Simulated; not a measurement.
# TiSi2: stress in a strained cell, part 2 of 2

TiSi2 is deformed so: zz strain of +1 %. What stress and forces result, by LAPW, PAW and all-electron datasets made for the crystal?

DFT PBEsol; a database cell (COD). «Crystal datasets» are all-electron PAW datasets made for this crystal. Earlier steps stand in the parts before.

### 5 All-electron PAW on datasets made for the crystal

Contents of input.yaml:

```yaml
crystal:
  lattice:
    - [0.0, 4.118, 4.304115]
    - [2.3865, 0.0, 4.304115]
    - [2.3865, 4.118, 0.0]
  atoms:
    - { symbol: Ti, position: [0.75, 0.75, 0.75] }
    - { symbol: Ti, position: [0.5, 0.5, 0.5] }
    - { symbol: Si, position: [0.083, 0.417, 0.083] }
    - { symbol: Si, position: [0.417, 0.083, 0.417] }
    - { symbol: Si, position: [0.167, 0.833, 0.167] }
    - { symbol: Si, position: [0.833, 0.167, 0.833] }
kpoints:
  mp_grid: { grid: [8, 8, 8] }
scf:
  occupations: { method: fermi_dirac, width: 0.08 }
hamiltonian:
  xc: pbesol
  pseudopotentials: { kind: all_electron, datasets: crystal }
output:
  forces: true
  stress: true
  eigenvalues: true
  efg: { contact_densities: true }
```

Launch:

```sh
$ dft run input.yaml --threads 2 --pin off --max-ram 8192MiB --backend cpu --events-out ev --progress --plain --runs-dir out
```

The log of the run:

```text
hamiltonian.pseudopotentials.datasets: crystal makes datasets for this crystal and solves the spheres of its atoms anew in each pass: cutoff 260.0 eV, the density's 1040.0 eV; for an error of 0.50 meV an atom under PBE, 3.0 meV for the cell; an energy difference from a run of another recipe may be off by several times the error for the cell, under r2SCAN by more, where some 0.1 meV an atom stays at smaller errors; Si in spheres of 1.175 Å, 4 of its electrons in bands; Ti in spheres of 1.376 Å, 4 of its electrons in bands, 8 on its site; only band paths and densities of states list, in semicore columns, the levels of the semicore shells that are solved separately: 3s of Ti, 3p of Ti
Engine: dft
Pseudopotentials: kind: all_electron
Pseudopotential: Ti, paw, valence charge 12, recommended cutoff 260 eV (normal), Koelling and Harmon's equation, gaussian nucleus
Pseudopotential: Si, paw, valence charge 4, recommended cutoff 260 eV (normal), Koelling and Harmon's equation, gaussian nucleus
Functional definition: PBEsol
  exchange = pbesol_x
  correlation = pbesol_c
Crystal: 6 atoms, lattice volume = 84.598 Å³
Basis set: ecut = 260 eV, 815 PW (Γ), exchange–correlation on 64×54×54 points (8 copies of the dense FFT grid, shifted against one another)
Bands: 18, of which v1, the nominal top of the filled ones, is band 12 counted from 1 (11 counted from 0)
Symmetry: 8 space group operations
Space group: Fddd (ITA 70), of the structure as read, at distance tolerance 4.4e-5 Å
k-points: 95 of 512
Non-local potential: Ti, projectors of the file, l = 0: 1, l = 1: 1, l = 2: 2
Non-local potential: Si, projectors of the file, l = 0: 1, l = 1: 1
PAW form: soft (Blöchl's): semilocal exchange-correlation on the pseudo side does not see the compensation charge
PAW one-centre angular grid: Ti, 590 points (default); XC on its mesh's 1951 points in the sphere
PAW one-centre angular grid: Si, 110 points (default); XC on its mesh's 1949 points in the sphere
Initial density: superposition of atomic densities (neutral atoms: chi_scale 0, normalization atom)
Initial wavefunctions: pseudopotential atomic-orbital guess
Functional: x = pbesol(κ = 0.804, μ = 0.12345679012345678), c = pbesol(β = 0.046)
iter 1 solved again at ethr=4.99e-3 eV; its pass at ethr=1.00e-1 eV (dr2=1.20e0 eV) is discarded
SCF iter   1: F=—  HF=-77931.384177 eV  |F-HF|=—  |Δ(HF+E_count)|=         —  Δρ=3.91e-2  dr2=1.23e0  ethr=4.99e-3  ⟨swp⟩=3.8  Hψ=11725  notcnv=0
preconditioner: auto → Kerker (q_TF=auto, 2.212 Å⁻¹)  [metal: Δε(μ)=0.033 eV  Ē_g=6.510 eV  σ=0.080 eV  W_gap=0.10  n_scr=16 (ndim 8)  ℏωp=19.8 eV  f_vac=0.005  D(μ)=1.90/eV (n_scr^D=12)]
SCF iter   2: F=—  HF=-77931.187918 eV  |F-HF|=—  |Δ(HF+E_count)|=   1.96e-1  Δρ=2.11e-2  dr2=4.68e-1  ethr=4.99e-3  ⟨swp⟩=2.1  Hψ=3436  notcnv=0
iter 3 solved again at ethr=1.84e-4 eV; its pass at ethr=1.95e-3 eV (dr2=4.40e-2 eV) is discarded
SCF iter   3: F=—  HF=-77931.021029 eV  |F-HF|=—  |Δ(HF+E_count)|=   1.67e-1  Δρ=6.95e-3  dr2=3.54e-2  ethr=1.84e-4  ⟨swp⟩=3.7  Hψ=8220  notcnv=0  defer=14
eigensolver tolerance schedule: the retry pair's looser diagonalisation over-reported the residual by 0.24 of it (diagonalisation noise at 0.28 of the residual, at the tolerance the schedule requests for it); recorded, not acted on — ethr = c·dr2/N_el stays at c = 1.0e-1
SCF iter   4: F=—  HF=-77931.011318 eV  |F-HF|=—  |Δ(HF+E_count)|=   9.71e-3  Δρ=2.43e-3  dr2=4.85e-3  ethr=1.48e-4  ⟨swp⟩=2.9  Hψ=3600  notcnv=0  defer=3
SCF iter   5: F=—  HF=-77931.010089 eV  |F-HF|=—  |Δ(HF+E_count)|=   1.23e-3  Δρ=1.23e-3  dr2=2.04e-3  ethr=2.02e-5  ⟨swp⟩=3.5  Hψ=3679  notcnv=0  defer=4
SCF iter   6: F=—  HF=-77931.009676 eV  |F-HF|=—  |Δ(HF+E_count)|=   4.13e-4  Δρ=1.36e-4  dr2=1.27e-5  ethr=8.49e-6  ⟨swp⟩=3.3  Hψ=4165  notcnv=0  defer=4
SCF iter   7: F=—  HF=-77931.009699 eV  |F-HF|=—  |Δ(HF+E_count)|=   2.27e-5  Δρ=1.28e-4  dr2=2.57e-5  ethr=5.30e-8  ⟨swp⟩=4.8  Hψ=5369  notcnv=0
SCF iter   8: F=—  HF=-77931.009694 eV  |F-HF|=—  |Δ(HF+E_count)|=   4.63e-6  Δρ=3.65e-5  dr2=1.82e-6  ethr=5.30e-8  ⟨swp⟩=4.0  Hψ=4313  notcnv=0
SCF iter   9: F=—  HF=-77931.009694 eV  |F-HF|=—  |Δ(HF+E_count)|=   4.03e-7  Δρ=1.44e-5  dr2=3.11e-7  ethr=7.57e-9  ⟨swp⟩=2.1  Hψ=2931  notcnv=0
SCF iter  10: F=-77931.009694 eV  HF=-77931.009694 eV  |F-HF|=9.75e-9  |Δ(HF+E_count)|=   5.70e-9  Δρ=2.57e-6  dr2=1.19e-8  ethr=1.29e-9  ⟨swp⟩=3.1  Hψ=3600  notcnv=0
SCF 1 converged in 10 iterations: F = -77931.009694 eV  dr2 = 1.19e-8
  Residual-converged pass: ⟨swp⟩=4.9  Hψ=5296  notcnv=0  max |occ|·‖R‖ = 6.7e-6 eV (tolerance 6.7e-6 eV)  dr2=1.52e-8  dr2_onsite=3.53e-9  max |Δocc| = 6.2e-9
SCF converged after 10 iterations
Free energy (F): -77931.009694 eV
Harris-Foulkes:  -77931.009694 eV  (|F-HF|=9.75e-9)
Internal energy: -77930.965634 eV  (E = F + TS)
E sigma→0 (E₀):  -77930.987664 eV
Entropy (-TS):   -0.044061 eV (-7.343 meV/atom)
Past the cutoff: the bands carry plane waves up to 1.75 times it, of which those up to 1.5 times it add -0.000150 eV an atom, each by itself; the spheres take 0.000055 eV an atom off the energy for waves past 1.75 times it
By the cutoff:   a pressure is off by up to 0.005 GPa (1.2 times the spheres' own share and the shells' term, over an atom's volume, and 0.004 GPa: a bound that held against runs at twice the plane waves)
Past the cutoffs: a stress includes 0.0011 GPa for waves and charges beyond them, in addition to the slope of what the spheres take
In the spheres:  the bands' charges fall short by 1.7e-7 e at most (sound up to 1e-3), those of shells solved beside the bands by 3.8e-6 e (sound up to 5e-4)
Fermi energy:    13.788629 eV
--- Per-component energies (eV) ---
  The terms above E_closure are by the made datasets' own strengths, without shells solved beside the bands.
--- Forces (eV/Å), atoms counted from 1 ---
  atom   1  Ti     0.00000000     0.00000000     0.00000000
  atom   2  Ti     0.00000000     0.00000000     0.00000000
  atom   3  Si     0.00000000     0.18541014     0.00000000
  atom   4  Si     0.00000000    -0.18541014     0.00000000
  atom   5  Si     0.00000000    -0.18541014     0.00000000
  atom   6  Si     0.00000000     0.18541014     0.00000000
  max |Σ_I F_I| component: 5.55e-17 eV/Å
--- Stress (GPa, compression-positive) ---
       -1.810584       0.000000       0.000000
        0.000000      -2.197933       0.000000
        0.000000       0.000000      -6.176100
  P = ⅓ Tr σ = -3.3949 GPa (-33.949 kbar)
  It holds what live shells' own plane waves past their cutoff add
--- PAW observables at the nuclei: V_zz in 10²¹ V/m², potentials from the cell's mean, atoms counted from 1 ---
  atom   1  Ti V_zz =    +0.821645   η = 0.2542   by run symmetry: allowed
            electrostatic potential = -2530.055471 V   contact ρ = 56682.589913 e/Å³
  atom   2  Ti V_zz =    +0.821645   η = 0.2542   by run symmetry: allowed
            electrostatic potential = -2530.055471 V   contact ρ = 56682.589913 e/Å³
  atom   3  Si V_zz =    -3.193874   η = 0.3411   by run symmetry: allowed
            electrostatic potential = -1362.947036 V   contact ρ = 12772.558980 e/Å³
  atom   4  Si V_zz =    -3.193874   η = 0.3411   by run symmetry: allowed
            electrostatic potential = -1362.947036 V   contact ρ = 12772.558980 e/Å³
  atom   5  Si V_zz =    -3.193874   η = 0.3411   by run symmetry: allowed
            electrostatic potential = -1362.947036 V   contact ρ = 12772.558980 e/Å³
  atom   6  Si V_zz =    -3.193874   η = 0.3411   by run symmetry: allowed
            electrostatic potential = -1362.947036 V   contact ρ = 12772.558980 e/Å³
--- Band table (eV; the first three rows and the last of 95) ---
  k-point 0: bands = ["1.2705", "6.8952", "8.1592", "8.4491", "8.9856", "9.9528", "10.0372", "11.0919", "11.5151", "11.9076", "12.1163", "12.3186", "12.8523", "15.7518", "16.9937", "16.9938"]
  k-point 1: bands = ["1.4358", "6.7336", "7.4722", "8.2726", "9.2512", "9.9795", "10.3437", "11.1271", "11.4645", "11.8459", "12.3885", "12.5832", "12.8307", "15.5868", "16.7327", "16.8440"]
  k-point 2: bands = ["1.9168", "6.2747", "6.4636", "8.0762", "9.0689", "9.8473", "10.7713", "11.0066", "12.0029", "12.3866", "12.5819", "12.7939", "13.4206", "15.1486", "16.4018", "16.4558"]
  k-point 94: bands = ["3.1706", "3.1706", "8.8563", "8.8563", "8.9455", "8.9455", "10.7729", "10.7729", "12.2236", "12.2236", "12.7608", "12.7608", "14.4889", "14.4889", "16.9995", "16.9995"]
```

It took 11 s on 2 threads of Arm Neoverse V2, shared host; peak memory 0.87 GiB.

Read from it: pressure -3.39 GPa; no gap; largest force 0.185 eV/Å; Vzz Ti1 0.82 (η = 0.25), Si3 -3.19 (η = 0.34) (10²¹ V/m²).

### 6 Stress and forces compared

Stress (GPa, compression positive):

| method | xx | yy | zz | yz | xz | xy |
| --- | --- | --- | --- | --- | --- | --- |
| LAPW | -1.81 | -2.20 | -6.18 | 0.00 | 0.00 | 0.00 |
| PAW | -1.82 | -2.20 | -6.17 | 0.00 | 0.00 | 0.00 |
| crystal datasets | -1.81 | -2.20 | -6.18 | 0.00 | 0.00 | 0.00 |

Forces (eV/Å):

| atom | LAPW x | LAPW y | LAPW z | PAW x | PAW y | PAW z | crystal datasets x | crystal datasets y | crystal datasets z |
| --- | --- | --- | --- | --- | --- | --- | --- | --- | --- |
| Ti1 | 0.000 | 0.000 | 0.000 | 0.000 | 0.000 | 0.000 | 0.000 | 0.000 | 0.000 |
| Ti2 | 0.000 | 0.000 | 0.000 | 0.000 | 0.000 | 0.000 | 0.000 | 0.000 | 0.000 |
| Si3 | 0.000 | 0.185 | 0.000 | 0.000 | 0.186 | 0.000 | 0.000 | 0.185 | 0.000 |
| Si4 | 0.000 | -0.185 | 0.000 | 0.000 | -0.186 | 0.000 | 0.000 | -0.185 | 0.000 |
| Si5 | 0.000 | -0.185 | 0.000 | 0.000 | -0.186 | 0.000 | 0.000 | -0.185 | 0.000 |
| Si6 | 0.000 | 0.185 | 0.000 | 0.000 | 0.186 | 0.000 | 0.000 | 0.185 | 0.000 |

```
          method  pressure (GPa)  largest force (eV/Å)  Vzz Ti1 (10²¹ V/m²)  Vzz Si3 (10²¹ V/m²)  SCF cycles, all passes
            LAPW           -3.40                 0.185                    –                    –                       8
             PAW           -3.40                 0.186                 0.82                -3.22                       6
crystal datasets           -3.39                 0.185                 0.82                -3.19                      10
```

### 7 Results

What follows sums up all 2 parts.

| quantity | value |
| --- | --- |
| pressure | LAPW -3.40, PAW -3.40, crystal datasets -3.39 GPa |
| largest shear or deviatoric stress (LAPW) | 2.78 GPa |

In words: The largest part of the stress beyond the pressure is 2.78 GPa in size, in the zz component; the atoms are carried along and not relaxed. No run of the undeformed cell stands beside it, so the pressure holds what the given cell had before the change. PAW: stress within 0.01 GPa of LAPW, forces within 1 meV/Å. Crystal datasets: stress within 0.01 GPa of LAPW, forces within 1 meV/Å.
